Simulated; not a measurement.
# Sc6FeTe2 (P-62m): energies of magnetic orders

Which of a few magnetic orders of Sc6FeTe2 (P-62m) is lowest at one geometry?

Method: DFT PBE, scalar-relativistic, plane waves, PAW.

## Step 1: The system as given

Symmetry: P-62m, No. 189, hexagonal system. The conventional cell has a = 7.720 Å, b = 7.720 Å, c = 3.797 Å, α = 90.00°, β = 90.00°, γ = 120.00°. Sc (site symmetry m2m) has 2 Fe at 2.61 Å and 2 Te at 3.04 Å as nearest neighbours. Sc (site symmetry m2m) is surrounded by 1 Fe at 2.96 Å and 4 Te at 3.06 Å and 4 Sc at 3.21 Å. Fe (site symmetry -62m) has 9 Sc at 2.61 to 2.96 Å as nearest neighbours. Te (site symmetry -6) is surrounded by 9 Sc at 3.04 to 3.06 Å.

Coordinates:

```
CELL_PARAMETERS angstrom
7.71989 0.00000 0.00000
-3.85994 6.68562 0.00000
0.00000 0.00000 3.79680
ATOMIC_POSITIONS crystal
Sc 0.23292 0.00000 0.50000
Sc 0.76708 0.76708 0.50000
Sc 0.00000 0.23292 0.50000
Sc 0.61647 0.00000 0.00000
Sc 0.38353 0.38353 0.00000
Sc 0.00000 0.61647 0.00000
Fe 0.00000 0.00000 0.00000
Te 0.33333 0.66667 0.50000
Te 0.66667 0.33333 0.50000
```

This cell comes from an earlier session at PBE: 21.773 Å³/atom at 0.02 GPa, on a 6×6×10 mesh.

## Step 2: Ferromagnetic, larger cell

The input, input.yaml:

```yaml
crystal:
  lattice:
    - [7.7198884869, 0.0, 0.0]
    - [-3.8599442434, 6.685619544, 0.0]
    - [0.0, 0.0, 7.5935951857]
  atoms:
    - { symbol: Sc, position: [0.2329204937, 0.0, 0.25] }
    - { symbol: Sc, position: [0.7670795063, 0.7670795063, 0.25] }
    - { symbol: Sc, position: [0.0, 0.2329204937, 0.25] }
    - { symbol: Sc, position: [0.6164721443, 0.0, 0.0] }
    - { symbol: Sc, position: [0.3835278557, 0.3835278557, 0.0] }
    - { symbol: Sc, position: [0.0, 0.6164721443, 0.0] }
    - { symbol: Fe, position: [0.0, 0.0, 0.0], spin: 2.5 }
    - { symbol: Te, position: [0.3333333333, 0.6666666667, 0.25] }
    - { symbol: Te, position: [0.6666666667, 0.3333333333, 0.25] }
    - { symbol: Sc, position: [0.2329204937, 0.0, 0.75] }
    - { symbol: Sc, position: [0.7670795063, 0.7670795063, 0.75] }
    - { symbol: Sc, position: [0.0, 0.2329204937, 0.75] }
    - { symbol: Sc, position: [0.6164721443, 0.0, 0.5] }
    - { symbol: Sc, position: [0.3835278557, 0.3835278557, 0.5] }
    - { symbol: Sc, position: [0.0, 0.6164721443, 0.5] }
    - { symbol: Fe, position: [0.0, 0.0, 0.5], spin: 2.5 }
    - { symbol: Te, position: [0.3333333333, 0.6666666667, 0.75] }
    - { symbol: Te, position: [0.6666666667, 0.3333333333, 0.75] }
basis:
  ecutwfc: 420
  ecutrho_ratio: 4
kpoints:
  mp_grid: { grid: [4, 4, 4] }
hamiltonian:
  xc: pbe
scf:
  occupations: { method: gaussian, width: 0.05 }
  lower_state_search: "off"
output:
  forces: true
  stress: true
  eigenvalues: true
  populations: true
magnetization:
  spin_polarized: true
```

Run with:

```sh
dft run input.yaml --threads 4 --pin off --max-ram 10240MiB --backend cpu --events-out ev --progress --plain --runs-dir out
```

Standard output, shortened:

```text
Warning: RAYON_NUM_THREADS=4 ignored (pool sized by the plan → 4); use --threads N
[...]
Pseudopotentials: kind: paw
Pseudopotential: Sc, paw, valence charge 11, recommended cutoff 420 eV (normal), Sc.paw
Pseudopotential: Fe, paw, valence charge 16, recommended cutoff 420 eV (normal), Fe.paw
Pseudopotential: Te, paw, valence charge 16, recommended cutoff 420 eV (normal), Te.paw
Functional definition: PBE
[...]
Crystal: 18 atoms, lattice volume = 391.922 Å³
Basis set: ecut = 420 eV, 7687 PW (Γ), exchange–correlation on 108×108×108 points (8 copies of the dense FFT grid, shifted against one another)
Bands: 140, of which v1, the nominal top of the filled ones, is band 114 counted from 1 (113 counted from 0)
Symmetry: 24 space group operations
Space group: P-62m (ITA 189), of the structure as read, at distance tolerance 7.3e-5 Å
Magnetic group: BNS 189.221 (UNI 1451), of the structure as read, at distance tolerance 7.3e-5 Å
k-points: 12 of 64 (time reversal used)
[...]
Starting moments: Σ|m| = 5 μB on 2 of 18 sites
[...]
SCF iter   1: F=—  HF=-62567.070143 eV  |F-HF|=—  |Δ(HF+E_count)|=         —  Δρ=1.58e-1 (↑5.19e-2 ↓1.58e-1)  dr2=4.54e2  dr2_m=1.19e1  M=0.947 μB ∫|m|=1.187 μB  β_m=0.30  ethr=3.10e-3  ⟨swp⟩=6.3  Hψ=12627  notcnv=0  defer=8
[...]
spin=Collinear: Kerker preconditioning applied to the charge; magnetization (m = ρ↑ − ρ↓) channel mixes plain (no charge-response kernel on spin).
[...]
WARN: the starting moments were not kept: the SCF closed with an absolute magnetisation of 2.9e-4 μB, where they sum to 5 μB in size (2 sites). That is at most 0.1 of that sum. Measured as dr2_m measures the in/out step, that magnetisation stands 1.9e-8 eV from none, at or under the [...]
Absolute magnetization: 0.0003 μB (∫|ρ↑−ρ↓|, with the PAW one-centre terms)
Spin contamination: 0.0000 ħ² per cell (⟨S²⟩ above its minimum at these occupations)
[...]
Free energy (F): -62521.795351 eV
[...]
E sigma→0 (E₀):  -62521.786579 eV
Entropy (-TS):   -0.017543 eV (-0.975 meV/atom)
Fermi energy:    11.996794 eV
[...]
--- Forces (eV/Å), atoms counted from 1 ---
  atom   1  Sc    -0.00731992     0.00000000     0.00000000
  atom   2  Sc     0.00365996     0.00633924    -0.00000000
  atom   3  Sc     0.00365996    -0.00633924     0.00000000
  atom   4  Sc     0.00309432    -0.00000000    -0.00000000
  atom   5  Sc    -0.00154716    -0.00267976    -0.00000000
  atom   6  Sc    -0.00154716     0.00267976    -0.00000000
  atom   7  Fe    -0.00000000     0.00000000     0.00000000
  atom   8  Te     0.00000000    -0.00000000    -0.00000000
[...]
--- Stress (GPa, compression-positive) ---
       -0.021712       0.000000      -0.000000
       -0.000000      -0.021712      -0.000000
       -0.000000      -0.000000       0.037369
  P = ⅓ Tr σ = -0.0020 GPa (-0.020 kbar)
--- Band table (eV; the first three rows and the last of 24) ---
[...]
--- Löwdin populations: 18 sites ---
  site symbol       q [e]    m [muB]
     0     Sc     10.7587     0.0000
     1     Sc     10.7587     0.0000
     2     Sc     10.7587     0.0000
     3     Sc     10.7183     0.0000
     4     Sc     10.7183     0.0000
     5     Sc     10.7183     0.0000
     6     Fe     16.0268    -0.0001
     7     Te     16.2341    -0.0000
     8     Te     16.2341    -0.0000
     9     Sc     10.7587     0.0000
    10     Sc     10.7587     0.0000
    11     Sc     10.7587     0.0000
    12     Sc     10.7183     0.0000
    13     Sc     10.7183     0.0000
    14     Sc     10.7183     0.0000
    15     Fe     16.0268    -0.0001
    16     Te     16.2341    -0.0000
    17     Te     16.2341    -0.0000
  spilling = 0.009421 (of n_electrons = 228.000000)
```

Run time: 2.9 min. Hardware: 4 threads of Intel Xeon Platinum 8259CL at 2.50GHz (Skylake/Cascade Lake), shared host; peak memory 2 GiB.

Result: volume 21.773 Å³/atom, pressure 0.00 GPa, no gap, no moment left.

## Step 3: Antiferromagnetic, propagation vector (0, 0, 1/2)

input.yaml, as its differences from that of step 2:

```diff
@@ -21,3 +21,3 @@
     - { symbol: Sc, position: [0.0, 0.6164721443, 0.5] }
-    - { symbol: Fe, position: [0.0, 0.0, 0.5], spin: 2.5 }
+    - { symbol: Fe, position: [0.0, 0.0, 0.5], spin: -2.5 }
     - { symbol: Te, position: [0.3333333333, 0.6666666667, 0.75] }
```

Run with:

```sh
dft run input.yaml --threads 4 --pin off --max-ram 10240MiB --backend cpu --events-out ev --progress --plain --runs-dir out
```

Standard output, shortened:

```text
Warning: RAYON_NUM_THREADS=4 ignored (pool sized by the plan → 4); use --threads N
[...]
[... 5 set-up lines as earlier in the session ...]
[...]
Crystal: 18 atoms, lattice volume = 391.922 Å³
Basis set: ecut = 420 eV, 7687 PW (Γ), exchange–correlation on 108×108×108 points (8 copies of the dense FFT grid, shifted against one another)
Bands: 140, of which v1, the nominal top of the filled ones, is band 114 counted from 1 (113 counted from 0)
Symmetry: 12 space group operations
[... 1 set-up line as earlier in the session ...]
Magnetic group: BNS 189.226 (UNI 1456), of the structure as read, at distance tolerance 7.3e-5 Å
k-points: 12 of 64 (time reversal used)
[...]
Starting moments: Σ|m| = 5 μB on 2 of 18 sites
[...]
WARN: the starting moments were not kept: the SCF closed with an absolute magnetisation of 7.8e-5 μB, where they sum to 5 μB in size (2 sites). That is at most 0.1 of that sum. Measured as dr2_m measures the in/out step, that magnetisation stands 2.1e-9 eV from none, at or under the [...]
  atom   6  Sc    -0.00155031     0.00268521    -0.00000000
  atom   7  Fe    -0.00000000     0.00000000     0.00000000
  atom   8  Te     0.00000000    -0.00000000     0.00000000
[...]
--- Stress (GPa, compression-positive) ---
       -0.021683      -0.000000      -0.000000
        0.000000      -0.021683      -0.000000
       -0.000000      -0.000000       0.037382
  P = ⅓ Tr σ = -0.0020 GPa (-0.020 kbar)
--- Band table (eV; the first three rows and the last of 24) ---
[...]
--- Löwdin populations: 18 sites ---
  site symbol       q [e]    m [muB]
     0     Sc     10.7587     0.0000
     1     Sc     10.7587     0.0000
     2     Sc     10.7587     0.0000
     3     Sc     10.7183     0.0000
     4     Sc     10.7183     0.0000
     5     Sc     10.7183     0.0000
     6     Fe     16.0269     0.0000
     7     Te     16.2341     0.0000
     8     Te     16.2341     0.0000
     9     Sc     10.7587     0.0000
    10     Sc     10.7587     0.0000
    11     Sc     10.7587     0.0000
    12     Sc     10.7183    -0.0000
    13     Sc     10.7183    -0.0000
    14     Sc     10.7183    -0.0000
    15     Fe     16.0269    -0.0000
    16     Te     16.2341     0.0000
    17     Te     16.2341     0.0000
  spilling = 0.009421 (of n_electrons = 228.000000)
```

Wall time 97 s (4 threads of Intel Xeon Platinum 8259CL at 2.50GHz (Skylake/Cascade Lake), shared host); peak memory 1.9 GiB.

This gives: volume 21.773 Å³/atom, pressure 0.00 GPa, a metal on this mesh, no moment left.

In this order, neighbours among magnetic atoms: 0 of 2 parallel, 8 of 8 parallel (shell by shell, nearest first).

## Step 4: Ferromagnetic, larger cell

The input, input.yaml:

```yaml
crystal:
  lattice:
    - [0.0, 0.0, 3.7967975928]
    - [7.7198884869, 0.0, 0.0]
    - [0.0, 13.371239088, 0.0]
  atoms:
    - { symbol: Sc, position: [0.5, 0.2329204937, 0.0] }
    - { symbol: Sc, position: [0.5, 0.3835397532, 0.3835397532] }
    - { symbol: Sc, position: [0.5, -0.1164602468, 0.1164602468] }
    - { symbol: Sc, position: [0.0, 0.6164721443, 0.0] }
    - { symbol: Sc, position: [0.0, 0.1917639278, 0.1917639278] }
    - { symbol: Sc, position: [0.0, -0.3082360722, 0.3082360722] }
    - { symbol: Fe, position: [0.0, 0.0, 0.0], spin: 2.5 }
    - { symbol: Te, position: [0.5, 0.0, 0.3333333333] }
    - { symbol: Te, position: [0.5, 0.5, 0.1666666667] }
    - { symbol: Sc, position: [0.5, 0.7329204937, 0.5] }
    - { symbol: Sc, position: [0.5, 0.8835397532, 0.8835397532] }
    - { symbol: Sc, position: [0.5, 0.3835397532, 0.6164602468] }
    - { symbol: Sc, position: [0.0, 1.1164721443, 0.5] }
    - { symbol: Sc, position: [0.0, 0.6917639278, 0.6917639278] }
    - { symbol: Sc, position: [0.0, 0.1917639278, 0.8082360722] }
    - { symbol: Fe, position: [0.0, 0.5, 0.5], spin: 2.5 }
    - { symbol: Te, position: [0.5, 0.5, 0.8333333333] }
    - { symbol: Te, position: [0.5, 1.0, 0.6666666667] }
basis:
  ecutwfc: 420
  ecutrho_ratio: 4
kpoints:
  mp_grid: { grid: [8, 4, 2] }
hamiltonian:
  xc: pbe
scf:
  occupations: { method: gaussian, width: 0.05 }
  lower_state_search: "off"
output:
  forces: true
  stress: true
  eigenvalues: true
  populations: true
magnetization:
  spin_polarized: true
```

Run with:

```sh
dft run input.yaml --threads 4 --pin off --max-ram 10240MiB --backend cpu --events-out ev --progress --plain --runs-dir out
```

Standard output, shortened:

```text
Warning: RAYON_NUM_THREADS=4 ignored (pool sized by the plan → 4); use --threads N
[...]
[... 5 set-up lines as earlier in the session ...]
[...]
Crystal: 18 atoms, lattice volume = 391.922 Å³
Basis set: ecut = 420 eV, 7681 PW (Γ), exchange–correlation on 54×108×180 points (8 copies of the dense FFT grid, shifted against one another)
Bands: 140, of which v1, the nominal top of the filled ones, is band 114 counted from 1 (113 counted from 0)
Symmetry: 8 space group operations
[... 1 set-up line as earlier in the session ...]
Magnetic group: BNS 189.221 (UNI 1451), of the structure as read, at distance tolerance 7.3e-5 Å
k-points: 30 of 64 (time reversal used)
[...]
Starting moments: Σ|m| = 5 μB on 2 of 18 sites
[...]
WARN: the starting moments were not kept: the SCF closed with an absolute magnetisation of 5.7e-4 μB, where they sum to 5 μB in size (2 sites). That is at most 0.1 of that sum. Measured as dr2_m measures the in/out step, that magnetisation stands 6.6e-8 eV from none, at or under the [...]
  atom   6  Sc    -0.00298948     0.00711482     0.00000000
  atom   7  Fe     0.00254933     0.00000000     0.00000000
  atom   8  Te    -0.00469369     0.00204354    -0.00000000
[...]
--- Stress (GPa, compression-positive) ---
       -0.050804       0.000000       0.000000
        0.000000      -0.019374       0.000000
        0.000000       0.000000       0.081627
  P = ⅓ Tr σ = 0.0038 GPa (0.038 kbar)
--- Band table (eV; the first three rows and the last of 60) ---
[...]
--- Löwdin populations: 18 sites ---
  site symbol       q [e]    m [muB]
     0     Sc     10.7584     0.0000
     1     Sc     10.7587     0.0000
     2     Sc     10.7587     0.0000
     3     Sc     10.7186     0.0000
     4     Sc     10.7183     0.0000
     5     Sc     10.7183     0.0000
     6     Fe     16.0268    -0.0001
     7     Te     16.2342    -0.0000
     8     Te     16.2342    -0.0000
     9     Sc     10.7584     0.0000
    10     Sc     10.7587     0.0000
    11     Sc     10.7587     0.0000
    12     Sc     10.7186     0.0000
    13     Sc     10.7183     0.0000
    14     Sc     10.7183     0.0000
    15     Fe     16.0268    -0.0001
    16     Te     16.2342    -0.0000
    17     Te     16.2342    -0.0000
  spilling = 0.009419 (of n_electrons = 228.000000)
```

It took 6.2 min on 4 threads of Intel Xeon Platinum 8259CL at 2.50GHz (Skylake/Cascade Lake), shared host; peak memory 2.9 GiB.

Result: volume 21.773 Å³/atom, pressure 0.00 GPa, no gap, no moment left.

[end of part 1 of 2]
